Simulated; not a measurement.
**AlAu₂: a line through an energy map**

How does the energy of AlAu₂ (I4/mmm, No. 139; 3 atoms in the cell) vary with c/a of the conventional cell at fixed volume, at shift of Au2 along [0 0 1] = 0.05 Å?

Method: DFT LDA, scalar-relativistic, plane waves, PAW.

## (1) The structure to begin with

It takes space group I4/mmm (No. 139, tetragonal). The conventional cell has a = 3.305 Å, b = 3.305 Å, c = 8.657 Å, α = 90.00°, β = 90.00°, γ = 90.00°. Al (site symmetry 4/mmm) is surrounded by 10 Au at 2.70 to 2.97 Å. Au (site symmetry 4mm) is surrounded by 5 Al at 2.70 to 2.97 Å and 5 Au at 2.72 to 2.84 Å.

As a file:

```cif
data_structure
_symmetry_space_group_name_H-M 'I4/mmm'
_symmetry_Int_Tables_number 139
_cell_length_a 3.3046
_cell_length_b 3.3046
_cell_length_c 8.6575
_cell_angle_alpha 90.000
_cell_angle_beta 90.000
_cell_angle_gamma 90.000
_cell_volume 94.55
loop_
_atom_site_label
_atom_site_type_symbol
_atom_site_symmetry_multiplicity
_atom_site_Wyckoff_symbol
_atom_site_fract_x
_atom_site_fract_y
_atom_site_fract_z
_atom_site_occupancy
Al1 Al 2 a 0.00000 0.00000 0.00000 1
Au1 Au 4 e 0.50000 0.50000 0.15704 1
```

It goes back to a database entry, which need not be the stable form.

It is the result of an earlier relaxation at this level (volume 15.76 Å³/atom; gap on the mesh: none (metal)).

## (2) Plan of the line

Atoms count from 1 in the order of the input.

The energy is mapped over a free internal coordinate and the cell.

First coordinate, shift of Au2 along [0 0 1], its symmetry partners moved as symmetry demands (measured in the relaxed cell): 7 values from −0.15 Å. Second coordinate, c/a of the conventional cell at fixed volume: 7 values from 2.41 to 2.83.

Nothing else is relaxed (all other coordinates fixed). Energies count from the relaxed crystal. Points are written as (first, second).

## (3) The run at (0.05 Å, 2.41)

input.yaml

```yaml
crystal:
  lattice:
    - [-1.6988918846, 1.6988918846, 4.0946692203]
    - [1.6988918846, -1.6988918846, 4.0946692203]
    - [1.6988918846, 1.6988918846, -4.0946692203]
  atoms:
    - { symbol: Al, position: [0.0, 0.0, 0.0] }
    - { symbol: Au, position: [0.6628181798, 0.6628181798, 0.0] }
    - { symbol: Au, position: [0.3371818202, 0.3371818202, 0.0] }
basis:
  ecutwfc: 420
kpoints:
  mp_grid: { grid: [16, 16, 16] }
hamiltonian:
  xc: lda
scf:
  occupations: { method: gaussian, width: 0.15 }
output:
  forces: true
  stress: true
  eigenvalues: true
```

Command:

```console
$ dft run input.yaml --threads 2 --pin off --max-ram 4096MiB --backend cpu --events-out ev --progress --plain --runs-dir out
```

Output, shortened:

```text
Warning: RAYON_NUM_THREADS=2 ignored (pool sized by the plan → 2); use --threads N
[...]
Pseudopotentials: kind: paw
Pseudopotential: Al, paw, valence charge 3, recommended cutoff 420 eV (normal), Al.paw
Pseudopotential: Au, paw, valence charge 19, recommended cutoff 420 eV (normal), Au.paw
Functional definition: SPW92
[...]
Crystal: 3 atoms, lattice volume = 47.273 Å³
Basis set: ecut = 420 eV, 917 PW (Γ)
Bands: 25, of which v1, the nominal top of the filled ones, is band 21 counted from 1 (20 counted from 0)
Symmetry: 16 space group operations
Space group: I4/mmm (ITA 139), of the structure as read, at distance tolerance 3.6e-5 Å
k-points: 349 of 4096
[...]
SCF iter   1: F=—  HF=-26243.874200 eV  |F-HF|=—  |Δ(HF+E_count)|=         —  Δρ=5.99e-3  dr2=1.06e-2  ethr=1.77e-3  ⟨swp⟩=5.0  Hψ=32867  notcnv=0
[...]
SCF iter   6: F=-26243.872375 eV  HF=-26243.872375 eV  |F-HF|=1.11e-8  |Δ(HF+E_count)|=   1.06e-7  Δρ=7.92e-6  dr2=2.79e-8  ethr=2.44e-10  ⟨swp⟩=5.9  Hψ=35297  notcnv=0
[...]
SCF converged after 6 iterations
Free energy (F): -26243.872375 eV
[...]
E sigma→0 (E₀):  -26243.868600 eV
Entropy (-TS):   -0.007550 eV (-2.517 meV/atom)
Fermi energy:    17.976593 eV
[...]
--- Forces (eV/Å), atoms counted from 1 ---
  atom   1  Al    -0.00000000     0.00000000     0.00000000
  atom   2  Au     0.00000000     0.00000000     0.01438157
  atom   3  Au     0.00000000     0.00000000    -0.01438157
[...]
--- Stress (GPa, compression-positive) ---
        0.589374      -0.000000      -0.000000
       -0.000000       0.589374       0.000000
        0.000000       0.000000       4.475158
  P = ⅓ Tr σ = 1.8846 GPa (18.846 kbar)
--- Band table (eV; the first three rows and the last of 349) ---
  k-point 0: bands = ["-88.4744", "-88.4549", "-39.9148", "-39.8095", "-39.8095", "-39.7177", "-39.7177", "-39.7078", "6.7162", "11.2576", "11.3683", "12.2975", "12.3556", "12.7630", "12.7630", "13.1442", "13.1442", "13.1680", "14.7127", "17.9677", "20.4321", "23.9626", "23.9626", [...]
[...]
```

It took 10 s on 2 threads of Arm Neoverse V1, shared host; peak memory 0.54 GiB.

Energy on the map's scale: 12 meV/atom.

## (4) The run at (0.05 Å, 2.48)

input.yaml, as its differences from that of step 3:

```diff
@@ -2,5 +2,5 @@
   lattice:
-    - [-1.6988918846, 1.6988918846, 4.0946692203]
-    - [1.6988918846, -1.6988918846, 4.0946692203]
-    - [1.6988918846, 1.6988918846, -4.0946692203]
+    - [-1.6827788245, 1.6827788245, 4.1734597627]
+    - [1.6827788245, -1.6827788245, 4.1734597627]
+    - [1.6827788245, 1.6827788245, -4.1734597627]
   atoms:
```

Command:

```console
$ dft run input.yaml --threads 2 --pin off --max-ram 4096MiB --backend cpu --events-out ev --progress --plain --runs-dir out
```

Output, shortened:

```text
[...]
SCF converged after 6 iterations
Free energy (F): -26243.884841 eV
[...]
E sigma→0 (E₀):  -26243.880919 eV
Entropy (-TS):   -0.007844 eV (-2.615 meV/atom)
Fermi energy:    17.990475 eV
[...]
--- Forces (eV/Å), atoms counted from 1 ---
  atom   1  Al    -0.00000000     0.00000000     0.00000000
  atom   2  Au     0.00000000     0.00000000    -0.33440889
  atom   3  Au     0.00000000     0.00000000     0.33440889
[...]
--- Stress (GPa, compression-positive) ---
        0.824594      -0.000000       0.000000
       -0.000000       0.824594      -0.000000
        0.000000      -0.000000       1.559596
  P = ⅓ Tr σ = 1.0696 GPa (10.696 kbar)
--- Band table (eV; the first three rows and the last of 349) ---
  k-point 0: bands = ["-88.4587", "-88.4404", "-39.8816", "-39.7981", "-39.7981", "-39.7035", "-39.7035", "-39.6958", "6.7202", "11.1678", "11.3308", "12.3923", "12.4480", "12.9044", "12.9044", "13.0944", "13.0944", "13.1308", "14.7042", "17.6600", "19.9225", "24.0372", "24.0372", [...]
[...]
```

Wall time 9.4 s (2 threads of Arm Neoverse V1, shared host); peak memory 0.54 GiB.

On the map this point reads 8 meV/atom.

## (5) Grid point (0.05 Å, 2.55)

input.yaml, as its differences from that of step 4:

```diff
@@ -2,5 +2,5 @@
   lattice:
-    - [-1.6827788245, 1.6827788245, 4.1734597627]
-    - [1.6827788245, -1.6827788245, 4.1734597627]
-    - [1.6827788245, 1.6827788245, -4.1734597627]
+    - [-1.6672819666, 1.6672819666, 4.2514022866]
+    - [1.6672819666, -1.6672819666, 4.2514022866]
+    - [1.6672819666, 1.6672819666, -4.2514022866]
   atoms:
@@ -21 +21,5 @@
   eigenvalues: true
+  write_density: true
+  write_potential: true
+  elf: true
+  volumetric_format: npy
```

Command:

```console
$ dft run input.yaml --threads 2 --pin off --max-ram 4096MiB --backend cpu --events-out ev --progress --plain --runs-dir out
```

Output, shortened:

```text
Warning: RAYON_NUM_THREADS=2 ignored (pool sized by the plan → 2); use --threads N
[...]
[... 4 set-up lines as earlier in the session ...]
[...]
Crystal: 3 atoms, lattice volume = 47.273 Å³
Basis set: ecut = 420 eV, 923 PW (Γ)
Bands: 25, of which v1, the nominal top of the filled ones, is band 21 counted from 1 (20 counted from 0)
[... 2 set-up lines as earlier in the session ...]
k-points: 349 of 4096
[...]
SCF iter   1: F=—  HF=-26243.882926 eV  |F-HF|=—  |Δ(HF+E_count)|=         —  Δρ=5.97e-3  dr2=1.07e-2  ethr=1.77e-3  ⟨swp⟩=5.0  Hψ=32871  notcnv=0
[...]
SCF iter   6: F=-26243.881319 eV  HF=-26243.881319 eV  |F-HF|=1.45e-8  |Δ(HF+E_count)|=   1.15e-7  Δρ=7.00e-6  dr2=2.33e-8  ethr=2.44e-10  ⟨swp⟩=9.7  Hψ=57654  notcnv=0
[...]
SCF converged after 6 iterations
Free energy (F): -26243.881319 eV
[...]
E sigma→0 (E₀):  -26243.877340 eV
Entropy (-TS):   -0.007956 eV (-2.652 meV/atom)
Fermi energy:    18.016636 eV
[...]
--- Forces (eV/Å), atoms counted from 1 ---
  atom   1  Al    -0.00000000     0.00000000    -0.00000000
  atom   2  Au     0.00000000     0.00000000    -0.61219376
  atom   3  Au     0.00000000     0.00000000     0.61219376
[...]
--- Stress (GPa, compression-positive) ---
        1.196941       0.000000       0.000000
        0.000000       1.196941       0.000000
        0.000000       0.000000      -0.812078
  P = ⅓ Tr σ = 0.5273 GPa (5.273 kbar)
--- Band table (eV; the first three rows and the last of 349) ---
  k-point 0: bands = ["-88.4449", "-88.4275", "-39.8560", "-39.7867", "-39.7867", "-39.6903", "-39.6903", "-39.6863", "6.7231", "11.0833", "11.2971", "12.4648", "12.5414", "13.0352", "13.0352", "13.0479", "13.0479", "13.0911", "14.6987", "17.3747", "19.4443", "24.1146", "24.1146", [...]
[...]
```

Run time: 14 s. Hardware: 2 threads of Arm Neoverse V1, shared host; peak memory 0.55 GiB.

The maps below are laid out on the conventional cell.

Density in the ac plane at y = 0.000 (fractional), which holds Al and Au.

Values in e/Å³, 12 rows by 6 columns:
```
 0.16  0.19  0.17  0.15  0.17  0.19
 0.28  0.23  0.17  0.16  0.18  0.23
 3.30  1.22  0.26  0.15  0.27  1.36
14.07  5.98  0.51  0.16  0.51  5.99
 4.43  1.85  0.32  0.15  0.31  1.77
 0.41  0.31  0.18  0.13  0.18  0.31
 4.43  1.77  0.31  0.15  0.32  1.85
14.07  5.99  0.51  0.16  0.51  5.98
 3.30  1.36  0.27  0.15  0.26  1.22
 0.28  0.23  0.18  0.16  0.17  0.23
 0.16  0.19  0.17  0.15  0.17  0.19
 0.06  0.11  0.17  0.13  0.17  0.11
```
Columns run along a and rows up along c, over one cell in 6 and 12 even steps from the bottom left corner. Atoms in the plane (fractional): Al at (0.00, 0.00), Au at (0.00, 0.66), Au at (0.00, 0.34).

ELF in the same plane.

Values, 12 rows by 6 columns:
```
0.24 0.37 0.30 0.20 0.30 0.38
0.39 0.32 0.20 0.15 0.20 0.32
0.49 0.38 0.22 0.15 0.22 0.38
0.76 0.57 0.30 0.15 0.30 0.57
0.51 0.41 0.30 0.20 0.30 0.40
0.25 0.27 0.29 0.22 0.29 0.27
0.51 0.40 0.30 0.20 0.30 0.41
0.76 0.57 0.30 0.15 0.30 0.57
0.49 0.38 0.22 0.15 0.22 0.38
0.39 0.32 0.20 0.15 0.20 0.32
0.24 0.38 0.30 0.20 0.30 0.37
0.12 0.05 0.33 0.22 0.33 0.05
```
Columns run along a and rows up along c, over one cell in 6 and 12 even steps from the bottom left corner. Atoms in the plane (fractional): Al at (0.00, 0.00), Au at (0.00, 0.66), Au at (0.00, 0.34).

Both are smooth PAW fields of the valence electrons: close to the nuclei they are not physical.

Outside the cores ELF peaks at 0.53 on the Al–Au line, 1.0 Å from Al.

On the map this point reads 9 meV/atom.

## (6) The run at (0.05 Å, 2.62)

input.yaml

```yaml
crystal:
  lattice:
    - [-1.6523234788, 1.6523234788, 4.3287266251]
    - [1.6523234788, -1.6523234788, 4.3287266251]
    - [1.6523234788, 1.6523234788, -4.3287266251]
  atoms:
    - { symbol: Al, position: [0.0, 0.0, 0.0] }
    - { symbol: Au, position: [0.6628181798, 0.6628181798, 0.0] }
    - { symbol: Au, position: [0.3371818202, 0.3371818202, 0.0] }
basis:
  ecutwfc: 420
kpoints:
  mp_grid: { grid: [16, 16, 16] }
hamiltonian:
  xc: lda
scf:
  occupations: { method: gaussian, width: 0.15 }
output:
  forces: true
  stress: true
  eigenvalues: true
```

Command:

```console
$ dft run input.yaml --threads 2 --pin off --max-ram 4096MiB --backend cpu --events-out ev --progress --plain --runs-dir out
```

Output, shortened:

```text
[...]
SCF converged after 6 iterations
Free energy (F): -26243.864702 eV
[...]
E sigma→0 (E₀):  -26243.860813 eV
Entropy (-TS):   -0.007778 eV (-2.593 meV/atom)
Fermi energy:    18.043357 eV
[...]
--- Forces (eV/Å), atoms counted from 1 ---
  atom   1  Al    -0.00000000     0.00000000     0.00000000
  atom   2  Au     0.00000000    -0.00000000    -0.83498519
  atom   3  Au     0.00000000     0.00000000     0.83498519
[...]
--- Stress (GPa, compression-positive) ---
        1.582920       0.000000       0.000000
        0.000000       1.582920       0.000000
        0.000000       0.000000      -2.571516
  P = ⅓ Tr σ = 0.1981 GPa (1.981 kbar)
--- Band table (eV; the first three rows and the last of 349) ---
  k-point 0: bands = ["-88.4326", "-88.4158", "-39.8357", "-39.7754", "-39.7754", "-39.6781", "-39.6781", "-39.6781", "6.7250", "11.0039", "11.2667", "12.5172", "12.6356", "13.0056", "13.0056", "13.0488", "13.1569", "13.1569", "14.6957", "17.1103", "18.9951", "24.1948", "24.1948", [...]
[...]
```

Run time: 9.2 s. Hardware: 2 threads of Arm Neoverse V1, shared host; peak memory 0.54 GiB.

That is 15 meV/atom from the zero.

## (7) The run at (0.05 Å, 2.69)

input.yaml, as its differences from that of step 6:

```diff
@@ -2,5 +2,5 @@
   lattice:
-    - [-1.6523234788, 1.6523234788, 4.3287266251]
-    - [1.6523234788, -1.6523234788, 4.3287266251]
-    - [1.6523234788, 1.6523234788, -4.3287266251]
+    - [-1.6379005816, 1.6379005816, 4.4052974043]
+    - [1.6379005816, -1.6379005816, 4.4052974043]
+    - [1.6379005816, 1.6379005816, -4.4052974043]
   atoms:
```

Command:

```console
$ dft run input.yaml --threads 2 --pin off --max-ram 4096MiB --backend cpu --events-out ev --progress --plain --runs-dir out
```

Output, shortened:

```text
Warning: RAYON_NUM_THREADS=2 ignored (pool sized by the plan → 2); use --threads N
[...]
[... 4 set-up lines as earlier in the session ...]
[...]
Crystal: 3 atoms, lattice volume = 47.273 Å³
Basis set: ecut = 420 eV, 955 PW (Γ), FFT grids on a1+a3, a2+a3, a3
Bands: 25, of which v1, the nominal top of the filled ones, is band 21 counted from 1 (20 counted from 0)
[... 2 set-up lines as earlier in the session ...]
k-points: 349 of 4096
[...]
SCF iter   1: F=—  HF=-26243.839716 eV  |F-HF|=—  |Δ(HF+E_count)|=         —  Δρ=5.98e-3  dr2=1.11e-2  ethr=1.77e-3  ⟨swp⟩=4.9  Hψ=32797  notcnv=0
[...]
SCF iter   6: F=-26243.838207 eV  HF=-26243.838207 eV  |F-HF|=1.60e-8  |Δ(HF+E_count)|=   1.37e-7  Δρ=6.76e-6  dr2=2.54e-8  ethr=2.44e-10  ⟨swp⟩=6.6  Hψ=36252  notcnv=0
[...]
SCF converged after 6 iterations
Free energy (F): -26243.838207 eV
[...]
E sigma→0 (E₀):  -26243.834704 eV
Entropy (-TS):   -0.007007 eV (-2.336 meV/atom)
Fermi energy:    18.087575 eV
[...]
--- Forces (eV/Å), atoms counted from 1 ---
  atom   1  Al     0.00000000     0.00000000    -0.00000000
  atom   2  Au     0.00000000    -0.00000000    -1.00320418
  atom   3  Au    -0.00000000    -0.00000000     1.00320418
[...]
--- Stress (GPa, compression-positive) ---
        2.116152       0.000000       0.000000
        0.000000       2.116152       0.000000
        0.000000       0.000000      -4.009491
  P = ⅓ Tr σ = 0.0743 GPa (0.743 kbar)
--- Band table (eV; the first three rows and the last of 349) ---
  k-point 0: bands = ["-88.4203", "-88.4041", "-39.8200", "-39.7626", "-39.7626", "-39.6712", "-39.6651", "-39.6651", "6.7260", "10.9294", "11.2405", "12.5503", "12.7317", "12.9680", "12.9680", "13.0057", "13.2705", "13.2705", "14.6970", "16.8647", "18.5733", "24.2775", "24.2775", [...]
[...]
```

Run time: 8.7 s. Hardware: 2 threads of Arm Neoverse V1, shared host; peak memory 0.54 GiB.

That is 23 meV/atom from the zero.

## (8) The run at (0.05 Å, 2.83)

input.yaml, as its differences from that of step 7:

```diff
@@ -2,5 +2,5 @@
   lattice:
-    - [-1.6379005816, 1.6379005816, 4.4052974043]
-    - [1.6379005816, -1.6379005816, 4.4052974043]
-    - [1.6379005816, 1.6379005816, -4.4052974043]
+    - [-1.6104675783, 1.6104675783, 4.5566569661]
+    - [1.6104675783, -1.6104675783, 4.5566569661]
+    - [1.6104675783, 1.6104675783, -4.5566569661]
   atoms:
```

Command:

```console
$ dft run input.yaml --threads 2 --pin off --max-ram 4096MiB --backend cpu --events-out ev --progress --plain --runs-dir out
```

Output, shortened:

```text
Warning: RAYON_NUM_THREADS=2 ignored (pool sized by the plan → 2); use --threads N
[...]
[... 4 set-up lines as earlier in the session ...]
[...]
Crystal: 3 atoms, lattice volume = 47.273 Å³
Basis set: ecut = 420 eV, 947 PW (Γ), FFT grids on a1+a3, a2+a3, a3
Bands: 25, of which v1, the nominal top of the filled ones, is band 21 counted from 1 (20 counted from 0)
[... 2 set-up lines as earlier in the session ...]
k-points: 349 of 4096
[...]
SCF iter   1: F=—  HF=-26243.763187 eV  |F-HF|=—  |Δ(HF+E_count)|=         —  Δρ=6.00e-3  dr2=1.19e-2  ethr=1.77e-3  ⟨swp⟩=5.0  Hψ=32872  notcnv=0
[...]
SCF iter   6: F=-26243.761611 eV  HF=-26243.761611 eV  |F-HF|=1.61e-8  |Δ(HF+E_count)|=   1.57e-7  Δρ=6.78e-6  dr2=2.65e-8  ethr=2.44e-10  ⟨swp⟩=6.7  Hψ=36851  notcnv=0
[...]
SCF converged after 6 iterations
Free energy (F): -26243.761611 eV
[...]
E sigma→0 (E₀):  -26243.757608 eV
Entropy (-TS):   -0.008007 eV (-2.669 meV/atom)
Fermi energy:    18.178235 eV
[...]
--- Forces (eV/Å), atoms counted from 1 ---
  atom   1  Al    -0.00000000     0.00000000    -0.00000000
  atom   2  Au    -0.00000000    -0.00000000    -1.20307200
  atom   3  Au     0.00000000     0.00000000     1.20307200
[...]
--- Stress (GPa, compression-positive) ---
        3.033279       0.000000       0.000000
        0.000000       3.033279       0.000000
        0.000000       0.000000      -5.277391
  P = ⅓ Tr σ = 0.2631 GPa (2.631 kbar)
--- Band table (eV; the first three rows and the last of 349) ---
  k-point 0: bands = ["-88.3979", "-88.3823", "-39.7970", "-39.7368", "-39.7368", "-39.6591", "-39.6407", "-39.6407", "6.7265", "10.7935", "11.1947", "12.5676", "12.9070", "12.9070", "12.9143", "12.9250", "13.4770", "13.4770", "14.7074", "16.4236", "17.8056", "24.4531", "24.4531", [...]
[...]
```

It took 8.8 s on 2 threads of Arm Neoverse V1, shared host; peak memory 0.54 GiB.

On the map this point reads 49 meV/atom.

## (9) What came out

```
c/a of the conventional cell at fixed volume  step  energy (meV/atom)  slope (meV/atom per unit)  pressure (GPa)  largest force on an atom (eV/Å)
                                        2.41     3                 12                       −106            1.89                             0.01
                                        2.48     4                  8                        −19            1.07                             0.33
                                        2.55     5                  9                         52            0.53                             0.61
                                        2.62     6                 15                        104            0.20                             0.83
                                        2.69     7                 23                        149            0.07                             1.00
                                        2.76     –                 35                        190            0.10                             1.13
                                        2.83     8                 49                        193            0.26                             1.20
```

Energies count from the relaxed crystal. Rows without a step come from runs not printed here or follow by symmetry. Slopes come from the forces and the stress, not from differences of energies.

In words: Along the line the energy is lowest at 2.48, 8 meV/atom from the zero. Energies and slopes round the minimum, fitted together, put the minimum at 2.499, with a curvature of about 1000 meV/atom per (unit)². The highest point, at 2.83, lies 41 meV/atom above the lowest. This is one cut through a surface in two coordinates; the map's lowest point lies off it. Spin-orbit coupling is left out, which matters for the bands of Au.
